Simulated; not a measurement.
# YCl3: the cost of one run

Program: an electronic-structure code. Level of theory: DFT PBE, scalar-relativistic, plane waves, PAW. These are calculated values, not measurements.

1 further run of the same task is left out (it didn't finish).

## (1) The system as given

Symmetry: P4/mmm, No. 123, tetragonal system. Conventional cell: a = 5.537 Å, b = 5.537 Å, c = 4.781 Å, α = 90.00°, β = 90.00°, γ = 90.00°. Y (site symmetry 4/mmm) is surrounded by 12 Cl at 3.66 to 3.92 Å. Cl (site symmetry 4/mmm) is surrounded by 8 Cl at 3.66 Å and 4 Y at 3.92 Å.

As a file:

```xyz
4
Lattice="5.5369 0.0000 0.0000 0.0000 5.5369 0.0000 0.0000 0.0000 4.7814" Properties=species:S:1:pos:R:3 pbc="T T T"
Y     0.0000    0.0000    2.3907
Cl    0.0000    2.7685    0.0000
Cl    2.7685    0.0000    0.0000
Cl    2.7685    2.7685    2.3907
```

Recipe of the guess: species swapped into a database cell of YMg3 (P4/mmm, No. 123), with Cl on the Mg sites. The dimensions are guesses.

## (2) Probe: one point on a coarse mesh

The input, input.yaml:

```yaml
crystal:
  lattice:
    - [5.53691407, 0.0, 0.0]
    - [0.0, 5.53691407, 0.0]
    - [0.0, 0.0, 4.78138486]
  atoms:
    - { symbol: "Y", position: [0.0, 0.0, 0.5] }
    - { symbol: Cl, position: [0.0, 0.5, 0.0] }
    - { symbol: Cl, position: [0.5, 0.0, 0.0] }
    - { symbol: Cl, position: [0.5, 0.5, 0.5] }
basis:
  ecutwfc: 420
kpoints:
  mp_grid: { grid: [4, 4, 4] }
hamiltonian:
  xc: pbe
scf:
  occupations: { method: gaussian, width: 0.1 }
  lower_state_search: "off"
output:
  forces: true
  stress: true
  eigenvalues: true
```

Run with:

```sh
$ dft run input.yaml --threads 1 --pin off --max-ram 2560MiB --backend cpu --events-out ev --progress --plain --runs-dir out
```

What time and memory should one allow on 1 thread of Intel Xeon Platinum 8488C (Sapphire Rapids), shared host?

About 3.1 s, with a peak of 0.5 GiB.
